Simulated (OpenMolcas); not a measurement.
# Er²⁺ among point charges: CASSCF and CASPT2 levels and susceptibility, part 2 of 2

Aim: the splitting of the states of Er²⁺ in the field of 8 point charges, its lowest levels with spin-orbit coupling and its magnetic susceptibility.

OpenMolcas 26.06; ANO-RCC-VDZP, DKH2, active space 12 electrons in 7 orbitals (4f), orbitals: highest spin of each parity. Surroundings: 8 point charges of -2 e arranged as a hexagonal bipyramid (D6h), 2.79 Å from the ion, with the axial distance 3.097 Å.

## Step 6: CASPT2: IPEA 0.25, imaginary shift 0.1 (closed shells correlated: 5s 5p)

File a.inp:

```
>>> COPY JOB001 $Project.JobIph
&CASPT2
Multistate=21 1 2 3 4 5 6 7 8 9 10 11 12 13 14 15 16 17 18 19 20 21
NoMult
Frozen=14 9
IPEA=0.25
Imaginary=0.1
MaxIter=60
WThr=0.0 0.3 0.05
PrWF=0.5
NoMix
>>> COPY JOB002 $Project.JobIph
&CASPT2
Multistate=27 1 2 3 4 5 6 7 8 9 10 11 12 13 14 15 16 17 18 19 20 21 22
23 24 25 26 27
NoMult
Frozen=14 9
IPEA=0.25
Imaginary=0.1
MaxIter=60
WThr=0.0 0.3 0.05
PrWF=0.5
NoMix
```

The program printed:

```text
Orbital specifications:
      -----------------------

      Symmetry species                           1   2
                                                ag  au
      Frozen orbitals                           14   9
      Inactive orbitals                          1   3
      Active orbitals                            0   7
      Secondary orbitals                        21  13
      Deleted orbitals                           0   0
      Number of basis functions                 36  32
Type of calculation                        SS-CASPT2
      Fock operator                              state-specific
      IPEA shift                                 0.25
      Real shift                                 0.00
      Imaginary shift                            0.10
      The input orbitals will be transformed to quasi-canonical
Reference energy:      -13079.5524121022
      E2 (Non-variational):      -0.9120830034
      Shift correction:          -0.0003512601
      E2 (Variational):          -0.9124342635
      Total energy:          -13080.4648463657
      Residual norm:              0.0000004023
      Reference weight:           0.86505
      Contributions to the CASPT2 correlation energy
      Active & Virtual Only:         -0.4756409797
      One Inactive Excited:          -0.2912213356
      Two Inactive Excited:          -0.1452206881
Reference energy:      -13079.5524121022
      E2 (Non-variational):      -0.9120828355
      Shift correction:          -0.0003512578
      E2 (Variational):          -0.9124340933
      Total energy:          -13080.4648461955
      Residual norm:              0.0000004024
      Reference weight:           0.86505
      Contributions to the CASPT2 correlation energy
      Active & Virtual Only:         -0.4756406892
      One Inactive Excited:          -0.2912214045
      Two Inactive Excited:          -0.1452207417
::    CASPT2 Root  1     Total energy: -13080.46484637
::    CASPT2 Root  2     Total energy: -13080.46484620
::    CASPT2 Root  3     Total energy: -13080.46178478
::    CASPT2 Root  4     Total energy: -13080.46178691
::    CASPT2 Root  5     Total energy: -13080.45814401
::    CASPT2 Root  6     Total energy: -13080.45783122
::    CASPT2 Root  7     Total energy: -13080.45816779
::    CASPT2 Root  8     Total energy: -13080.45832117
::    CASPT2 Root  9     Total energy: -13080.45599496
::    CASPT2 Root 10     Total energy: -13080.45600999
::    CASPT2 Root 11     Total energy: -13080.45521900
::    CASPT2 Root 12     Total energy: -13080.43262589
::    CASPT2 Root 13     Total energy: -13080.43332139
::    CASPT2 Root 14     Total energy: -13080.43334080
::    CASPT2 Root 15     Total energy: -13080.43181200
::    CASPT2 Root 16     Total energy: -13080.43198016
::    CASPT2 Root 17     Total energy: -13080.42944176
::    CASPT2 Root 18     Total energy: -13080.42933262
::    CASPT2 Root 19     Total energy: -13080.32794965
::    CASPT2 Root 20     Total energy: -13080.31805764
::    CASPT2 Root 21     Total energy: -13080.31805596
Orbital specifications:
      -----------------------

      Symmetry species                           1   2
                                                ag  au
      Frozen orbitals                           14   9
      Inactive orbitals                          1   3
      Active orbitals                            0   7
      Secondary orbitals                        21  13
      Deleted orbitals                           0   0
      Number of basis functions                 36  32
Type of calculation                        SS-CASPT2
      Fock operator                              state-specific
      IPEA shift                                 0.25
      Real shift                                 0.00
      Imaginary shift                            0.10
      The input orbitals will be transformed to quasi-canonical
Reference energy:      -13079.5106767362
      E2 (Non-variational):      -0.9089795128
      Shift correction:          -0.0003478358
      E2 (Variational):          -0.9093273486
      Total energy:          -13080.4200040848
      Residual norm:              0.0000006562
      Reference weight:           0.86606
      Contributions to the CASPT2 correlation energy
      Active & Virtual Only:         -0.4739472823
      One Inactive Excited:          -0.2898063569
      Two Inactive Excited:          -0.1452258736
Reference energy:      -13079.5103732319
      E2 (Non-variational):      -0.9088965676
      Shift correction:          -0.0003479030
      E2 (Variational):          -0.9092444706
      Total energy:          -13080.4196177026
      Residual norm:              0.0000006666
      Reference weight:           0.86607
      Contributions to the CASPT2 correlation energy
      Active & Virtual Only:         -0.4738775512
      One Inactive Excited:          -0.2897916533
      Two Inactive Excited:          -0.1452273631
::    CASPT2 Root  1     Total energy: -13080.42000408
::    CASPT2 Root  2     Total energy: -13080.41961770
::    CASPT2 Root  3     Total energy: -13080.41954329
::    CASPT2 Root  4     Total energy: -13080.41943203
::    CASPT2 Root  5     Total energy: -13080.42133213
::    CASPT2 Root  6     Total energy: -13080.42122504
::    CASPT2 Root  7     Total energy: -13080.42213225
::    CASPT2 Root  8     Total energy: -13080.42213258
::    CASPT2 Root  9     Total energy: -13080.42034961
::    CASPT2 Root 10     Total energy: -13080.35733218
::    CASPT2 Root 11     Total energy: -13080.35447428
::    CASPT2 Root 12     Total energy: -13080.35447039
::    CASPT2 Root 13     Total energy: -13080.34929311
::    CASPT2 Root 14     Total energy: -13080.34938488
::    CASPT2 Root 15     Total energy: -13080.33023811
::    CASPT2 Root 16     Total energy: -13080.33023551
::    CASPT2 Root 17     Total energy: -13080.32981496
::    CASPT2 Root 18     Total energy: -13080.32981540
::    CASPT2 Root 19     Total energy: -13080.32586879
::    CASPT2 Root 20     Total energy: -13080.32581417
::    CASPT2 Root 21     Total energy: -13080.32324906
::    CASPT2 Root 22     Total energy: -13080.32318530
::    CASPT2 Root 23     Total energy: -13080.31967402
::    CASPT2 Root 24     Total energy: -13080.31976124
::    CASPT2 Root 25     Total energy: -13080.31490751
::    CASPT2 Root 26     Total energy: -13080.31490442
::    CASPT2 Root 27     Total energy: -13080.31648467
```

This run took 6.3 s in all on 1 thread, shared host.

SS-CASPT2: lowest energy less the reference's lowest, -0.9124 hartree; reference weights 0.862 to 0.866.

Spin-free states:

| state | degeneracy | E (cm-1) | free-ion L (%) |
| --- | --- | --- | --- |
| triplet | 2 | 0 | H (100) |
| triplet | 2 | 672 | H (100) |
| triplet | 2 | 1449 | H (99) |
| triplet | 1 | 1471 | H (99) |
| triplet | 1 | 1540 | H (99) |
| triplet | 2 | 1941 | H (99) |
| triplet | 1 | 2113 | H (99) |
| triplet | 2 | 6917 | F (99) |
| triplet | 1 | 7072 | F (99) |
| triplet | 2 | 7232 | F (99) |
| triplet | 1 | 7770 | F (99) |
| triplet | 1 | 7794 | F (99) |
| singlet | 2 | 9375 | G (100) |
| singlet | 2 | 9562 | G (100) |
| singlet | 1 | 9766 | G (100) |
| singlet | 1 | 9842 | G (100) |
| singlet | 1 | 9927 | G (100) |
| singlet | 2 | 9955 | G (100) |
| singlet | 1 | 23597 | D (100) |
| singlet | 2 | 24224 | D (100) |
| singlet | 2 | 25351 | D (100) |
| singlet | 1 | 29543 | I (100) |
| singlet | 1 | 29544 | I (100) |
| singlet | 2 | 29636 | I (100) |

With spin-orbit coupling:

```
E (cm-1)  Degeneracy  2S+1     J  abs mJ (%)                g
       0           1     3  6.00     6 (100)                 
       0           1     3  6.00     6 (100)                 
     550           2     3  6.00     5 (100)  0.00 0.00 11.60
    1220           2     3  5.99     4 (100)   0.00 0.00 9.18
    1440           1     3  5.99     3 (100)                 
    1480           1     3  5.99     3 (100)                 
    1690           2     3  5.98     2 (100)   0.00 0.00 4.57
    1960           2     3  5.98     1 (100)   0.00 0.00 2.26
    2080           1     3  5.98     0 (100)                 
    6590           2     3  4.02     1 (100)   0.00 0.00 2.23
    6730           1     3  4.01     0 (100)                 
    6740           2     3  4.02      2 (95)   0.00 0.00 3.94
    6820           1     3  4.05     3 (100)                 
    6860           1     3  4.04     3 (100)                 
    6910           2     3  4.10      4 (95)   0.00 0.00 7.95
    7190           2     3  5.00     5 (100)  0.00 0.00 10.38
    8020           2     3  4.92     4 (100)   0.00 0.00 8.62
    8360           1     3  4.96     3 (100)                 
    8360           1     3  4.97     3 (100)                 
    8800           2     3  4.99     2 (100)   0.00 0.00 4.24
    8880           2     3  4.98     1 (100)   0.00 0.00 2.06
    9020           1     3  4.98     0 (100)                 
   11770           2     3  4.00     4 (100)   0.00 0.00 7.65
   12190           1     3  3.98     3 (100)
```

Powder χT (cm³ K/mol): 6.12 at 2 K, 6.13 at 5 K, 6.15 at 10 K, 6.17 at 20 K, 6.25 at 50 K, 6.38 at 100 K, 6.50 at 150 K, 6.61 at 200 K, 6.69 at 250 K, 6.75 at 300 K.

## Step 7: The methods side by side

A. CASSCF
B. SS-CASPT2, IPEA 0.25, imaginary shift 0.1 (closed shells correlated: 5s 5p)

| method | ground state | first state of that spin (cm-1) | first gap with spin-orbit (cm-1) | χT at 300 K |
| --- | --- | --- | --- | --- |
| A | triplet | triplet 515.6 | 0.1 | 6.84 |
| B | triplet | triplet 671.7 | 0.1 | 6.75 |

## Step 8: Results

The summary covers parts 1 to 2.

```
                                            quantity                                                                        value
                                              method  SS-CASPT2, IPEA 0.25, imaginary shift 0.1 (closed shells correlated: 5s 5p)
                              spin-free ground state                                          triplet, 2-fold in its orbital part
first state of the same spin within the active space                                                          triplet at 672 cm⁻¹
                                        lowest level                                                                       1-fold
                                          next level                                                                     0.1 cm⁻¹
                                         χT at 300 K                                                               6.75 cm³ K/mol
                           effective moment at 300 K                                                                      7.35 μB
```

Cost by method:

| method | time of its own steps | time with the reference |
| --- | --- | --- |
| A. CASSCF | 6.5 s | 6.5 s |
| B. SS-CASPT2, IPEA 0.25, imaginary shift 0.1, +5s 5p | 6.3 s | 13 s |

Times are of one thread on a shared host.

What this shows: The spin-free ground state (triplet) comes to 100 % from free-ion H terms and keeps the highest spin of the shell. The singlets rest on orbitals optimised for another spin in at least one step, which raises them against the optimised states. Not all states of the active space went into the spin-orbit step. CASPT2 does not keep the components of a term degenerate, and the means are used. Point charges carry no covalency, so the field is a model and not that of real ligands.
